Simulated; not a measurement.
# ZrHCl3: one molecule under many settings

How do the results and run time of ZrHCl3 respond when the settings are drawn wide?

The runs use an electronic-structure code, Gaussian basis; the settings change from run to run.

2 further runs of the same task are left out: 2 set aside as unsound or not needed. Runs told in other sessions of the task aren't counted.

## Step 1: The geometry

The structure was relaxed beforehand with r2SCAN-D4/def2-SVP. Zr takes a core potential in def2 sets; no spin-orbit term is included.

5 atoms, charge 0, spin multiplicity 1.

Atoms are counted from 1 here; the program's logs count them from 0.

Bond lengths: Zr1–H2 1.830 Å, Zr1–Cl3 2.329 Å, Zr1–Cl4 2.329 Å, Zr1–Cl5 2.329 Å. Angles: H2–Zr1–Cl3 104.9°, H2–Zr1–Cl4 104.8°, H2–Zr1–Cl5 104.8°, Cl3–Zr1–Cl4 113.7°, Cl3–Zr1–Cl5 113.7°, Cl4–Zr1–Cl5 113.7°.

## Step 2: PBEsol/def2-SVP

This run has charge +1, multiplicity 2, coordinates scaled by 1.12, D3(BJ) with three-body dispersion.

Contents of in.yaml:

```yaml
crystal:
  periodic: [false, false, false]
  atoms:
    - {symbol: Zr, position_ang: [-0.000076, 0.000086, -0.008863]}
    - {symbol: H, position_ang: [0.014935, -0.018899, 2.040295]}
    - {symbol: Cl, position_ang: [2.516363, 0.013167, -0.697149]}
    - {symbol: Cl, position_ang: [-1.271425, 2.187182, -0.646887]}
    - {symbol: Cl, position_ang: [-1.259797, -2.181536, -0.687406]}
basis:
  gaussian: {orbitals: def2-SVP}
total_charge: 1
magnetization: {spin_polarized: true, initial_magnetization: 1}
hamiltonian: {xc: {name: PBEsol}, dispersion: d3bjatm}
scf: {omitted_lower_state_checks: [starts]}
output: {forces: true}
```

The run is started by

```bash
$ dft run in.yaml --threads 4 --pin off --events-out ev --progress --plain --max-ram 3916MiB
```

What it wrote:

```text
Functional definition: PBEsol
  name "PBEsol"
  cite "Perdew et al., Phys. Rev. Lett. 100, 136406 (2008) doi:10.1103/PhysRevLett.100.136406"
  cite "Perdew, Burke & Ernzerhof, Phys. Rev. Lett. 77, 3865 (1996) doi:10.1103/PhysRevLett.77.3865"
  parent pbesol
  exchange = pbesol_x
  correlation = pbesol_c
these checks for a lower state are left out or cut short: starts
921 factors; their error is unknown
mean field evaluation 1: about -38765.4377 eV, gradient 3.3e1 eV
mean field evaluation 2: about -38375.8535 eV, gradient 2.2e2 eV
mean field evaluation 4: about -38771.9709 eV, gradient 1.1e1 eV
mean field evaluation 8: about -38771.9711 eV, gradient 1.1e1 eV
mean field evaluation 16: about -38773.1244 eV, gradient 1.9e0 eV
mean field -38773.20797632 eV, -1424.8891117055 hartree, gradient 1.2e-5 eV, S^2 0.756740; 0 other end points of the search recorded, 0 dependent functions left out
the calculation of the forces begins
reference -38773.20805744 eV, -1424.8891146865 hartree; 32, 31 occupied and 58, 59 virtual orbitals, 921 factors
Total energy: -38773.28725881 eV, -1424.8920252834 hartree
Atom 0 at    -0.000076     0.000086    -0.008863 Å, force    -0.006691     0.008484    -0.932623 eV/Å
Atom 1 at     0.014935    -0.018899     2.040295 Å, force    -0.007747     0.010050    -1.081643 eV/Å
Atom 2 at     2.516363     0.013167    -0.697149 Å, force    -2.677423    -0.013525     0.692842 eV/Å
Atom 3 at    -1.271425     2.187182    -0.646887 Å, force     1.352108    -2.326635     0.639153 eV/Å
Atom 4 at    -1.259797    -2.181536    -0.687406 Å, force     1.339752     2.321626     0.682271 eV/Å
Dipole moment:     0.002351    -0.002776     0.306075 e Å
Checks for a lower state left out: starts
```

Run time: 3.4 s. Hardware: 4 threads of Arm Neoverse V2, shared host.

Largest force 2.766 eV/Å, ⟨S²⟩ 0.757.

## Step 3: r2SCAN50/def2-mTZVPP

Contents of in.yaml:

```yaml
crystal:
  periodic: [false, false, false]
  atoms:
    - {symbol: Zr, position_ang: [-0.000068, 0.000076, -0.007914]}
    - {symbol: H, position_ang: [0.013335, -0.016874, 1.821692]}
    - {symbol: Cl, position_ang: [2.246753, 0.011756, -0.622455]}
    - {symbol: Cl, position_ang: [-1.135201, 1.952841, -0.577578]}
    - {symbol: Cl, position_ang: [-1.124819, -1.947800, -0.613755]}
basis:
  gaussian: {orbitals: def2-mTZVPP}
hamiltonian: {xc: {name: r2SCAN50}}
scf: {omitted_lower_state_checks: [starts]}
```

Launched as before.

What it wrote, shortened:

```text
Functional definition: r2SCAN50
  name "r2SCAN50"
  cite "Bursch, Neugebauer, Ehlert & Grimme, J. Chem. Phys. 156, 134105 (2022) doi:10.1063/5.0086040"
  cite "Furness, Kaplan, Ning, Perdew & Sun, J. Phys. Chem. Lett. 11, 8208 (2020) doi:10.1021/acs.jpclett.0c02405"
  cite "Furness, Kaplan, Ning, Perdew & Sun, J. Phys. Chem. Lett. 11, 9248 (2020) doi:10.1021/acs.jpclett.0c03077"
  parent r2scan
[...]
1159 factors; integrals over basis functions are off by at most 6.5e-4 eV
[...]
mean field -38867.15431048 eV, -1428.3415758066 hartree, gradient 3.4e-5 eV, S^2 0.000000; 0 other end points of the search recorded, 0 dependent functions left out
reference -38867.15432074 eV, -1428.3415761837 hartree; 32, 32 occupied and 87, 87 virtual orbitals, 1159 factors
Total energy: -38867.15432074 eV, -1428.3415761837 hartree
Checks for a lower state left out: starts
```

It took 3.1 s on 4 threads of Arm Neoverse V2, shared host.

## Step 4: B97/def2-mTZVP

in.yaml, as its differences from that of step 3:

```diff
@@ -9,4 +9,5 @@
 basis:
-  gaussian: {orbitals: def2-mTZVPP}
-hamiltonian: {xc: {name: r2SCAN50}}
+  gaussian: {orbitals: def2-mTZVP}
+hamiltonian: {xc: {name: B97}}
 scf: {omitted_lower_state_checks: [starts]}
+output: {forces: true}
```

Same command.

What it wrote, shortened:

```text
Functional definition: B97
  name "B97"
  cite "Becke, J. Chem. Phys. 107, 8554 (1997) doi:10.1063/1.475007"
[...]
      + integral(e_c_pw_opposite_spin*poly(b97_u_opposite, cos0, cos1, cos2))
[...]
981 factors; integrals over basis functions are off by at most 2.2e-4 eV
[...]
mean field -38866.40611996 eV, -1428.3140803122 hartree, gradient 4.7e-5 eV, S^2 0.000000; 0 other end points of the search recorded, 0 dependent functions left out
[...]
reference -38866.40615854 eV, -1428.3140817301 hartree; 32, 32 occupied and 70, 70 virtual orbitals, 981 factors
Total energy: -38866.40615854 eV, -1428.3140817301 hartree
Atom 0 at    -0.000068     0.000076    -0.007914 Å, force    -0.000319    -0.001354     0.145064 eV/Å
Atom 1 at     0.013335    -0.016874     1.821692 Å, force     0.001115    -0.000136     0.016437 eV/Å
Atom 2 at     2.246753     0.011756    -0.622455 Å, force     0.219085     0.001094    -0.055102 eV/Å
Atom 3 at    -1.135201     1.952841    -0.577578 Å, force    -0.110442     0.188833    -0.051442 eV/Å
Atom 4 at    -1.124819    -1.947800    -0.613755 Å, force    -0.109440    -0.188437    -0.054956 eV/Å
Dipole moment:    -0.000081     0.000157    -0.016723 e Å
Checks for a lower state left out: starts
```

Wall time 3.8 s (4 threads of Arm Neoverse V2, shared host).

Largest force 0.226 eV/Å, dipole 0.08 D.

## Step 5: The runs in one table

| level | charge | multiplicity | geometry | functions | energy (eV) | time |
| --- | --- | --- | --- | --- | --- | --- |
| PBEsol/def2-SVP | 1 | 2 | scaled | 90 | -38773.287 | 3.4 s |
| r2SCAN50/def2-mTZVPP | 0 | 1 | relaxed | 119 | -38867.154 | 3.1 s |
| B97/def2-mTZVP | 0 | 1 | relaxed | 102 | -38866.406 | 3.8 s |

## Step 6: What came out

| quantity | value |
| --- | --- |
| runs | 3 |
| quickest | r2SCAN50/def2-mTZVPP, 3.1 s |
| slowest | B97/def2-mTZVP, 3.8 s |
| spread of total energies, same state and geometry | 0.7 eV |

What this shows: The times lie within a factor of two. Total energies at one charge and spin differ by 1 eV between levels, so only differences within one level mean anything. At the r2SCAN-D4/def2-SVP geometry and in the same state, the sound runs without point charges leave forces up to 0.23 eV/Å (B97/def2-mTZVP).
